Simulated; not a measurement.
# The cluster K₃I₂: the relaxed shape and its frontier levels

Aim: characterise the cluster K₃I₂ as a doublet: its structure, frontier levels and distribution of charge and spin.

Computed with an electronic-structure code, Gaussian basis. Level: UKS PBE0-D4/def2-TZVP.

Levels to be run: a search for the lowest solution at PBE-D4/def2-SVP; a single point at PBE0-D4/def2-TZVP.

3 further runs of the same task are left out: 3 set aside as unsound or not needed. Runs told in other sessions of the task aren't counted.

### Step 1. The structure

The doublet was relaxed beforehand with B3LYP-D4/def2-SVP. At that level it is the lowest of the isomers that a small search found.

5 atoms, charge 0, spin multiplicity 2.

Atoms are counted from 1 here; the program's logs count them from 0.

Bond lengths: K1–I4 3.430 Å, K1–I5 3.428 Å, K2–I4 3.408 Å, K2–I5 3.407 Å, K3–I4 3.414 Å, K3–I5 3.418 Å. Angles: I4–K1–I5 84.3°, I4–K2–I5 84.9°, I4–K3–I5 84.7°, K1–I4–K2 79.5°, K1–I4–K3 78.9°, K2–I4–K3 80.6°, K1–I5–K2 79.5°, K1–I5–K3 78.9°, K2–I5–K3 80.6°.

I takes a core potential in the def2 sets. No spin-orbit coupling is included.

Bonds by kind at the end (by distance):

```tsv
bond	count	shortest (Å)	longest (Å)
I–K	6	3.407	3.430
```

### Step 2. Searching for the lowest solution, PBE-D4/def2-SVP

start.molden holds the orbitals of an earlier run on this state, given as this run's starting guess.

File in.yaml:

```yaml
crystal:
  periodic: [false, false, false]
  atoms:
    - {symbol: K, position_ang: [2.338969, 0.611458, 0.716278]}
    - {symbol: K, position_ang: [-1.018688, -2.186131, 0.770024]}
    - {symbol: K, position_ang: [-1.280977, 1.598851, -1.482330]}
    - {symbol: I, position_ang: [0.823992, -1.061351, -1.866986]}
    - {symbol: I, position_ang: [-0.863296, 1.037172, 1.863004]}
basis:
  gaussian: {orbitals: def2-SVP, initial_orbitals: start.molden}
magnetization: {spin_polarized: true, initial_magnetization: 1}
hamiltonian: {xc: pbe, dispersion: d4}
output: {orbitals: {seedname: orbitals}}
```

Launch:

```bash
> dft run in.yaml --threads 4 --pin off --events-out ev --progress --plain --max-ram 4787MiB
```

Output:

```text
Functional definition: PBE
  name "PBE"
  cite "Perdew, Burke & Ernzerhof, Phys. Rev. Lett. 77, 3865 (1996) doi:10.1103/PhysRevLett.77.3865"
  parent pbe
  parameter kappa = 0.804
  parameter beta = 0.06672455060314922
  exchange = pbe_x(kappa = kappa, mu = beta*pi^2/3)
  correlation = pbe_c(beta = beta)
1460 factors; their error is unknown
mean field evaluation 1: about -65157.0405 eV, gradient 2.1e0 eV
mean field evaluation 2: about -65157.0564 eV, gradient 1.9e-2 eV
mean field evaluation 4: about -65156.9981 eV, gradient 4.1e-5 eV
mean field evaluation 8: about -65157.0423 eV, gradient 1.5e0 eV
mean field evaluation 16: about -65156.9981 eV, gradient 1.9e-3 eV
mean field evaluation 32: about -65156.7048 eV, gradient 9.8e-1 eV
mean field -65156.99806702 eV, -2394.4755139635 hartree, gradient 4.2e-5 eV, S^2 0.750250; 5 other end points of the search recorded, 0 dependent functions left out
reference -65156.99813716 eV, -2394.4755165409 hartree; 54, 53 occupied and 70, 71 virtual orbitals, 1460 factors
Total energy: -65157.19655733 eV, -2394.4828083477 hartree
```

It took 9 s on 4 threads of Arm Neoverse V2, shared host.

Report: HOMO -2.16 eV, LUMO -1.81 eV (over both spins); ⟨S²⟩ 0.750 (pure: 0.75).

### Step 3. Single point, PBE0-D4/def2-TZVP

Edit in.yaml of step 2 so:

```diff
@@ -9,5 +9,6 @@
 basis:
-  gaussian: {orbitals: def2-SVP, initial_orbitals: start.molden}
+  gaussian: {orbitals: def2-TZVP, initial_orbitals: start.molden}
 magnetization: {spin_polarized: true, initial_magnetization: 1}
-hamiltonian: {xc: pbe, dispersion: d4}
+hamiltonian: {xc: pbe0, dispersion: d4}
+scf: {omitted_lower_state_checks: [starts]}
 output: {orbitals: {seedname: orbitals}}
```


Output (excerpt; [...] marks lines left out):

```text
Functional definition: PBE0
  name "PBE0"
  cite "Adamo & Barone, J. Chem. Phys. 110, 6158 (1999) doi:10.1063/1.478522"
  cite "Perdew, Burke & Ernzerhof, Phys. Rev. Lett. 77, 3865 (1996) doi:10.1103/PhysRevLett.77.3865"
  parent pbe
[...]
1932 factors; integrals over basis functions are off by at most 2.0e-4 eV
[...]
mean field -65169.27941393 eV, -2394.9268451376 hartree, gradient 2.3e-5 eV, S^2 0.750540; 0 other end points of the search recorded, 0 dependent functions left out
reference -65169.27946151 eV, -2394.9268468863 hartree; 54, 53 occupied and 145, 146 virtual orbitals, 1932 factors
Total energy: -65169.45580795 eV, -2394.9333274983 hartree
Checks for a lower state left out: starts
```

It took 15 s on 4 threads of Arm Neoverse V2, shared host; peak memory 0.99 GiB.

HOMO -2.37 eV, LUMO -1.29 eV (over both spins); ⟨S²⟩ 0.751 (pure: 0.75).

Mulliken charges, from this run's orbitals:

```tsv
atom	value (e)
K1	0.42
K2	0.46
K3	0.45
I4	-0.67
I5	-0.67
```

Mulliken spin populations:

```tsv
atom	value (e)
K1	0.36
K2	0.31
K3	0.33
I4	0.00
I5	0.00
```

Largest Mayer bond orders: K1–K3 0.22; K2–I5 0.22; K2–I4 0.22; K3–I4 0.21; K3–I5 0.21; K1–I5 0.21; K1–K2 0.20; K1–I4 0.20; K2–K3 0.18.

### Step 4. What came out

| quantity | value |
| --- | --- |
| point group | Cs |
| commonest bond | I–K, 6 of mean length 3.418 Å |
| HOMO, LUMO at PBE0-D4/def2-TZVP (over both spins) | -2.37, -1.29 eV |
| ⟨S²⟩ | 0.751 |

In words: No usable vibrations, so a minimum isn't proven. Whether this spin is the lowest isn't tested here.
